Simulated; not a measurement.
# SbH₂+ (singlet): PBE, r2SCAN, PBE0, B3LYP, wB97M-V, B2PLYP, RKS PBE0, RPA-PBE over vertical gaps between states and displaced geometries, def2-TZVPP, part 2 of 3

The steps go on from the part before.

**13. PBE0, displaced geometry v2**

Contents of in.yaml:

```yaml
crystal:
  periodic: [false, false, false]
  atoms:
    - {symbol: Sb, position_ang: [0.002061, -0.019514, -0.000122]}
    - {symbol: H, position_ang: [-0.162813, 1.194827, -1.198777]}
    - {symbol: H, position_ang: [-0.086192, 1.162422, 1.213522]}
basis:
  gaussian: {orbitals: def2-TZVPP}
total_charge: 1
magnetization: {spin_polarized: true, initial_magnetization: 0}
hamiltonian: {xc: {name: PBE0}}
output: {orbitals: {seedname: orbitals}}
```

On the command line:

```sh
$ dft run in.yaml --threads 1 --pin off --events-out ev --progress --plain --max-ram 2393MiB
```

The log of the run (excerpt; [...] marks lines left out):

```text
Functional definition: PBE0
  name "PBE0"
  cite "Adamo & Barone, J. Chem. Phys. 110, 6158 (1999) doi:10.1063/1.478522"
  cite "Perdew, Burke & Ernzerhof, Phys. Rev. Lett. 77, 3865 (1996) doi:10.1103/PhysRevLett.77.3865"
  parent pbe
[...]
559 factors; their error is unknown
[...]
mean field -6560.66226445 eV, -241.0998912418 hartree, gradient 4.8e-6 eV, S^2 0.000000; 1 other end points of the search recorded, 0 dependent functions left out
reference -6560.66229023 eV, -241.0998921892 hartree; 12, 12 occupied and 66, 66 virtual orbitals, 559 factors
Total energy: -6560.66229023 eV, -241.0998921892 hartree
```

Wall time 0.84 s (1 thread of Intel Xeon 6975P-C, shared host).

From the report: ⟨S²⟩ of the determinant 0.000 (pure singlet: 0.00).

From charge 1, singlet: 0.0 kcal/mol.

**14. B3LYP, charge 1, singlet**

Contents of in.yaml:

```yaml
crystal:
  periodic: [false, false, false]
  atoms:
    - {symbol: Sb, position_ang: [0.000000, -0.019641, 0.000000]}
    - {symbol: H, position_ang: [0.000000, 1.186306, -1.210269]}
    - {symbol: H, position_ang: [0.000000, 1.186365, 1.210211]}
basis:
  gaussian: {orbitals: def2-TZVPP}
total_charge: 1
magnetization: {spin_polarized: true, initial_magnetization: 0}
hamiltonian: {xc: {name: B3LYP}}
```

Launched as before.

The log of the run (excerpt; [...] marks lines left out):

```text
Functional definition: B3LYP
  name "B3LYP"
  cite "Stephens, Devlin, Chabalowski & Frisch, J. Phys. Chem. 98, 11623 (1994) doi:10.1021/j100096a001"
  cite "Becke, Phys. Rev. A 38, 3098 (1988) doi:10.1103/PhysRevA.38.3098"
  cite "Lee, Yang & Parr, Phys. Rev. B 37, 785 (1988) doi:10.1103/PhysRevB.37.785"
  cite "Vosko, Wilk & Nusair, Can. J. Phys. 58, 1200 (1980) doi:10.1139/p80-159"
[...]
554 factors; their error is unknown
[...]
mean field -6562.96387437 eV, -241.1844738463 hartree, gradient 5.3e-6 eV, S^2 0.000000; 1 other end points of the search recorded, 0 dependent functions left out
reference -6562.96406957 eV, -241.1844810199 hartree; 12, 12 occupied and 66, 66 virtual orbitals, 554 factors
Total energy: -6562.96406957 eV, -241.1844810199 hartree
```

Run time: 0.84 s. Hardware: 1 thread of Intel Xeon 6975P-C, shared host.

From the report: ⟨S²⟩ of the determinant 0.000 (pure singlet: 0.00).

**15. B3LYP, charge 1, triplet**

Changes to in.yaml since step 14:

```diff
@@ -9,3 +9,3 @@
 total_charge: 1
-magnetization: {spin_polarized: true, initial_magnetization: 0}
+magnetization: {spin_polarized: true, initial_magnetization: 2}
 hamiltonian: {xc: {name: B3LYP}}
```

The command is unchanged.

The log of the run (excerpt; [...] marks lines left out):

```text
Functional definition: B3LYP
  name "B3LYP"
  cite "Stephens, Devlin, Chabalowski & Frisch, J. Phys. Chem. 98, 11623 (1994) doi:10.1021/j100096a001"
  cite "Becke, Phys. Rev. A 38, 3098 (1988) doi:10.1103/PhysRevA.38.3098"
  cite "Lee, Yang & Parr, Phys. Rev. B 37, 785 (1988) doi:10.1103/PhysRevB.37.785"
  cite "Vosko, Wilk & Nusair, Can. J. Phys. 58, 1200 (1980) doi:10.1139/p80-159"
[...]
554 factors; their error is unknown
[...]
mean field -6561.28096128 eV, -241.1226279310 hartree, gradient 7.3e-6 eV, S^2 2.003336; 0 other end points of the search recorded, 0 dependent functions left out
reference -6561.28115915 eV, -241.1226352027 hartree; 13, 11 occupied and 65, 67 virtual orbitals, 554 factors
Total energy: -6561.28115915 eV, -241.1226352027 hartree
```

Run time: 0.78 s. Hardware: 1 thread of Intel Xeon 6975P-C, shared host.

From the report: ⟨S²⟩ of the determinant 2.003 (pure triplet: 2.00).

From charge 1, singlet: +38.8 kcal/mol.

**16. B3LYP, displaced geometry v1**

Contents of in.yaml:

```yaml
crystal:
  periodic: [false, false, false]
  atoms:
    - {symbol: Sb, position_ang: [-0.000377, -0.019861, 0.000529]}
    - {symbol: H, position_ang: [-0.001210, 1.169963, -1.220873]}
    - {symbol: H, position_ang: [0.046754, 1.229292, 1.156993]}
basis:
  gaussian: {orbitals: def2-TZVPP}
total_charge: 1
magnetization: {spin_polarized: true, initial_magnetization: 0}
hamiltonian: {xc: {name: B3LYP}}
```

Launched as before.

The log of the run (excerpt; [...] marks lines left out):

```text
Functional definition: B3LYP
  name "B3LYP"
  cite "Stephens, Devlin, Chabalowski & Frisch, J. Phys. Chem. 98, 11623 (1994) doi:10.1021/j100096a001"
  cite "Becke, Phys. Rev. A 38, 3098 (1988) doi:10.1103/PhysRevA.38.3098"
  cite "Lee, Yang & Parr, Phys. Rev. B 37, 785 (1988) doi:10.1103/PhysRevB.37.785"
  cite "Vosko, Wilk & Nusair, Can. J. Phys. 58, 1200 (1980) doi:10.1139/p80-159"
[...]
554 factors; their error is unknown
[...]
mean field -6562.96101994 eV, -241.1843689481 hartree, gradient 3.8e-5 eV, S^2 0.000000; 1 other end points of the search recorded, 0 dependent functions left out
reference -6562.96121475 eV, -241.1843761072 hartree; 12, 12 occupied and 66, 66 virtual orbitals, 554 factors
Total energy: -6562.96121475 eV, -241.1843761072 hartree
```

Wall time 0.81 s (1 thread of Intel Xeon 6975P-C, shared host).

From the report: ⟨S²⟩ of the determinant 0.000 (pure singlet: 0.00).

From charge 1, singlet: +0.1 kcal/mol.

**17. B3LYP, displaced geometry v2**

Contents of in.yaml:

```yaml
crystal:
  periodic: [false, false, false]
  atoms:
    - {symbol: Sb, position_ang: [0.002061, -0.019514, -0.000122]}
    - {symbol: H, position_ang: [-0.162813, 1.194827, -1.198777]}
    - {symbol: H, position_ang: [-0.086192, 1.162422, 1.213522]}
basis:
  gaussian: {orbitals: def2-TZVPP}
total_charge: 1
magnetization: {spin_polarized: true, initial_magnetization: 0}
hamiltonian: {xc: {name: B3LYP}}
```

Same command.

The log of the run (excerpt; [...] marks lines left out):

```text
Functional definition: B3LYP
  name "B3LYP"
  cite "Stephens, Devlin, Chabalowski & Frisch, J. Phys. Chem. 98, 11623 (1994) doi:10.1021/j100096a001"
  cite "Becke, Phys. Rev. A 38, 3098 (1988) doi:10.1103/PhysRevA.38.3098"
  cite "Lee, Yang & Parr, Phys. Rev. B 37, 785 (1988) doi:10.1103/PhysRevB.37.785"
  cite "Vosko, Wilk & Nusair, Can. J. Phys. 58, 1200 (1980) doi:10.1139/p80-159"
[...]
554 factors; their error is unknown
[...]
mean field -6562.96201021 eV, -241.1844053399 hartree, gradient 5.9e-6 eV, S^2 0.000000; 1 other end points of the search recorded, 0 dependent functions left out
reference -6562.96220534 eV, -241.1844125107 hartree; 12, 12 occupied and 66, 66 virtual orbitals, 554 factors
Total energy: -6562.96220534 eV, -241.1844125107 hartree
```

Run time: 0.87 s. Hardware: 1 thread of Intel Xeon 6975P-C, shared host.

From the report: ⟨S²⟩ of the determinant 0.000 (pure singlet: 0.00).

From charge 1, singlet: 0.0 kcal/mol.

**18. wB97M-V, charge 1, singlet**

Contents of in.yaml:

```yaml
crystal:
  periodic: [false, false, false]
  atoms:
    - {symbol: Sb, position_ang: [0.000000, -0.019641, 0.000000]}
    - {symbol: H, position_ang: [0.000000, 1.186306, -1.210269]}
    - {symbol: H, position_ang: [0.000000, 1.186365, 1.210211]}
basis:
  gaussian: {orbitals: def2-TZVPP}
total_charge: 1
magnetization: {spin_polarized: true, initial_magnetization: 0}
hamiltonian: {xc: {name: wB97M-V}}
output: {forces: true, orbitals: {seedname: orbitals}}
```

Launched as before.

The log of the run (excerpt; [...] marks lines left out):

```text
Functional definition: wB97M-V
  name "wB97M-V"
  cite "Mardirossian & Head-Gordon, J. Chem. Phys. 144, 214110 (2016) doi:10.1063/1.4952647"
  cite "Becke, J. Chem. Phys. 107, 8554 (1997) doi:10.1063/1.475007"
  cite "Vydrov & Van Voorhis, J. Chem. Phys. 133, 244103 (2010) doi:10.1063/1.3521275"
  # Of w^i u^j: cxij and so on, Table III.
[...]
  gx(w, u) = 1 - cx + cx01*u + cx10*w
[...]
reference -6559.35642197 eV, -241.0519024158 hartree; 12, 12 occupied and 66, 66 virtual orbitals, 539 factors
Total energy: -6559.35642197 eV, -241.0519024158 hartree
Atom 0 at     0.000000    -0.019641     0.000000 Å, force     0.000000     0.275474    -0.000007 eV/Å
Atom 1 at     0.000000     1.186306    -1.210269 Å, force     0.000000    -0.137734     0.119491 eV/Å
Atom 2 at     0.000000     1.186365     1.210211 Å, force     0.000000    -0.137740    -0.119484 eV/Å
Dipole moment:     0.000000     0.081129    -0.000002 e Å
```

Run time: 6.5 s. Hardware: 1 thread of Intel Xeon 6975P-C, shared host; peak memory 0.26 GiB.

From the report: ⟨S²⟩ of the determinant 0.000 (pure singlet: 0.00).

**19. wB97M-V, charge 1, triplet**

Changes to in.yaml since step 18:

```diff
@@ -9,4 +9,4 @@
 total_charge: 1
-magnetization: {spin_polarized: true, initial_magnetization: 0}
+magnetization: {spin_polarized: true, initial_magnetization: 2}
 hamiltonian: {xc: {name: wB97M-V}}
-output: {forces: true, orbitals: {seedname: orbitals}}
+output: {orbitals: {seedname: orbitals}}
```

Same command.

The log of the run (excerpt; [...] marks lines left out):

```text
Functional definition: wB97M-V
  name "wB97M-V"
  cite "Mardirossian & Head-Gordon, J. Chem. Phys. 144, 214110 (2016) doi:10.1063/1.4952647"
  cite "Becke, J. Chem. Phys. 107, 8554 (1997) doi:10.1063/1.475007"
  cite "Vydrov & Van Voorhis, J. Chem. Phys. 133, 244103 (2010) doi:10.1063/1.3521275"
  # Of w^i u^j: cxij and so on, Table III.
[...]
  gx(w, u) = 1 - cx + cx01*u + cx10*w
[...]
      + integral(e_c_pw_mod_opposite_spin*gos(b97_w_opposite, b97_u_opposite)) + vv10(b, c)
539 factors; their error is unknown
124 factors; integrals over basis functions are off by at most 3.6e-5 eV
[...]
mean field -6557.74076911 eV, -240.9925282686 hartree, gradient 2.3e-5 eV, S^2 2.002903; 0 other end points of the search recorded, 0 dependent functions left out
reference -6557.74080908 eV, -240.9925297373 hartree; 13, 11 occupied and 65, 67 virtual orbitals, 539 factors
Total energy: -6557.74080908 eV, -240.9925297373 hartree
```

Wall time 2.6 s (1 thread of Intel Xeon 6975P-C, shared host).

From the report: ⟨S²⟩ of the determinant 2.003 (pure triplet: 2.00).

From charge 1, singlet: +37.3 kcal/mol.

**20. wB97M-V, displaced geometry v1**

Contents of in.yaml:

```yaml
crystal:
  periodic: [false, false, false]
  atoms:
    - {symbol: Sb, position_ang: [-0.000377, -0.019861, 0.000529]}
    - {symbol: H, position_ang: [-0.001210, 1.169963, -1.220873]}
    - {symbol: H, position_ang: [0.046754, 1.229292, 1.156993]}
basis:
  gaussian: {orbitals: def2-TZVPP}
total_charge: 1
magnetization: {spin_polarized: true, initial_magnetization: 0}
hamiltonian: {xc: {name: wB97M-V}}
output: {forces: true, orbitals: {seedname: orbitals}}
```

Same command.

The log of the run (excerpt; [...] marks lines left out):

```text
Functional definition: wB97M-V
  name "wB97M-V"
  cite "Mardirossian & Head-Gordon, J. Chem. Phys. 144, 214110 (2016) doi:10.1063/1.4952647"
  cite "Becke, J. Chem. Phys. 107, 8554 (1997) doi:10.1063/1.475007"
  cite "Vydrov & Van Voorhis, J. Chem. Phys. 133, 244103 (2010) doi:10.1063/1.3521275"
  # Of w^i u^j: cxij and so on, Table III.
[...]
  gx(w, u) = 1 - cx + cx01*u + cx10*w
[...]
reference -6559.35536074 eV, -241.0518634166 hartree; 12, 12 occupied and 66, 66 virtual orbitals, 539 factors
Total energy: -6559.35536074 eV, -241.0518634166 hartree
Atom 0 at    -0.000377    -0.019861     0.000529 Å, force     0.004646     0.268636    -0.030199 eV/Å
Atom 1 at    -0.001210     1.169963    -1.220873 Å, force    -0.002207    -0.145710     0.032255 eV/Å
Atom 2 at     0.046754     1.229292     1.156993 Å, force    -0.002438    -0.122926    -0.002056 eV/Å
Dipole moment:     0.001480     0.077616    -0.001735 e Å
```

It took 3.9 s on 1 thread of Intel Xeon 6975P-C, shared host.

From the report: ⟨S²⟩ of the determinant 0.000 (pure singlet: 0.00).

From charge 1, singlet: 0.0 kcal/mol.

**21. wB97M-V, displaced geometry v2**

Contents of in.yaml:

```yaml
crystal:
  periodic: [false, false, false]
  atoms:
    - {symbol: Sb, position_ang: [0.002061, -0.019514, -0.000122]}
    - {symbol: H, position_ang: [-0.162813, 1.194827, -1.198777]}
    - {symbol: H, position_ang: [-0.086192, 1.162422, 1.213522]}
basis:
  gaussian: {orbitals: def2-TZVPP}
total_charge: 1
magnetization: {spin_polarized: true, initial_magnetization: 0}
hamiltonian: {xc: {name: wB97M-V}}
output: {orbitals: {seedname: orbitals}}
```

The command is unchanged.

The log of the run (excerpt; [...] marks lines left out):

```text
Functional definition: wB97M-V
  name "wB97M-V"
  cite "Mardirossian & Head-Gordon, J. Chem. Phys. 144, 214110 (2016) doi:10.1063/1.4952647"
  cite "Becke, J. Chem. Phys. 107, 8554 (1997) doi:10.1063/1.475007"
  cite "Vydrov & Van Voorhis, J. Chem. Phys. 133, 244103 (2010) doi:10.1063/1.3521275"
  # Of w^i u^j: cxij and so on, Table III.
[...]
  gx(w, u) = 1 - cx + cx01*u + cx10*w
[...]
      + integral(e_c_pw_mod_opposite_spin*gos(b97_w_opposite, b97_u_opposite)) + vv10(b, c)
539 factors; their error is unknown
124 factors; integrals over basis functions are off by at most 3.8e-5 eV
[...]
mean field -6559.35615268 eV, -241.0518925198 hartree, gradient 4.7e-5 eV, S^2 0.000000; 1 other end points of the search recorded, 0 dependent functions left out
reference -6559.35619324 eV, -241.0518940103 hartree; 12, 12 occupied and 66, 66 virtual orbitals, 539 factors
Total energy: -6559.35619324 eV, -241.0518940103 hartree
```

Run time: 3.5 s. Hardware: 1 thread of Intel Xeon 6975P-C, shared host.

From the report: ⟨S²⟩ of the determinant 0.000 (pure singlet: 0.00).

From charge 1, singlet: 0.0 kcal/mol.

**22. B2PLYP, charge 1, singlet**

Contents of in.yaml:

```yaml
crystal:
  periodic: [false, false, false]
  atoms:
    - {symbol: Sb, position_ang: [0.000000, -0.019641, 0.000000]}
    - {symbol: H, position_ang: [0.000000, 1.186306, -1.210269]}
    - {symbol: H, position_ang: [0.000000, 1.186365, 1.210211]}
basis:
  gaussian: {orbitals: def2-TZVPP}
total_charge: 1
magnetization: {spin_polarized: true, initial_magnetization: 0}
hamiltonian: {xc: {name: B2PLYP}}
correlation: {electrons: outside_noble_gas}
```

Launched as before.

The log of the run (excerpt; [...] marks lines left out):

```text
Functional definition: B2PLYP
  name "B2PLYP"
  cite "Grimme, J. Chem. Phys. 124, 034108 (2006) doi:10.1063/1.2148954"
  cite "Becke, Phys. Rev. A 38, 3098 (1988) doi:10.1103/PhysRevA.38.3098"
  cite "Lee, Yang & Parr, Phys. Rev. B 37, 785 (1988) doi:10.1103/PhysRevB.37.785"
[...]
609 factors; integrals over basis functions are off by at most 6.2e-4 eV
[...]
mean field -6552.06305075 eV, -240.7838759674 hartree, gradient 5.8e-6 eV, S^2 0.000000; 2 other end points of the search recorded, 0 dependent functions left out
9 core orbitals not correlated: weight in the atoms' cores, before any rotation towards them, 0.999 or more for the frozen orbitals, at most 0.000 for the correlated occupied ones
reference -6552.06317397 eV, -240.7838804955 hartree; 3, 3 occupied and 66, 66 virtual orbitals, 609 factors
second order -3.40695338 eV of doubles, -0.00000000 eV of singles
Total energy: -6552.98305139 eV, -240.8176853670 hartree
```

Run time: 1.8 s. Hardware: 1 thread of Intel Xeon 6975P-C, shared host.

From the report: ⟨S²⟩ of the determinant 0.000 (pure singlet: 0.00).

**23. B2PLYP, charge 1, triplet**

Changes to in.yaml since step 22:

```diff
@@ -9,3 +9,3 @@
 total_charge: 1
-magnetization: {spin_polarized: true, initial_magnetization: 0}
+magnetization: {spin_polarized: true, initial_magnetization: 2}
 hamiltonian: {xc: {name: B2PLYP}}
```

Same command.

The log of the run (excerpt; [...] marks lines left out):

```text
Functional definition: B2PLYP
  name "B2PLYP"
  cite "Grimme, J. Chem. Phys. 124, 034108 (2006) doi:10.1063/1.2148954"
  cite "Becke, Phys. Rev. A 38, 3098 (1988) doi:10.1103/PhysRevA.38.3098"
  cite "Lee, Yang & Parr, Phys. Rev. B 37, 785 (1988) doi:10.1103/PhysRevB.37.785"
[...]
609 factors; integrals over basis functions are off by at most 6.2e-4 eV
[...]
mean field -6550.55892223 eV, -240.7286002638 hartree, gradient 2.2e-6 eV, S^2 2.007028; 2 other end points of the search recorded, 0 dependent functions left out
9 core orbitals not correlated: weight in the atoms' cores, before any rotation towards them, 0.999 or more for the frozen orbitals, at most 0.000 for the correlated occupied ones
reference -6550.55904667 eV, -240.7286048369 hartree; 4, 2 occupied and 65, 67 virtual orbitals, 609 factors
second order -2.97522202 eV of doubles, -0.00000000 eV of singles
Total energy: -6551.36235662 eV, -240.7581259328 hartree
```

It took 1.5 s on 1 thread of Intel Xeon 6975P-C, shared host.

From the report: ⟨S²⟩ of the determinant 2.007 (pure triplet: 2.00).

From charge 1, singlet: +37.4 kcal/mol.

[end of part 2 of 3]
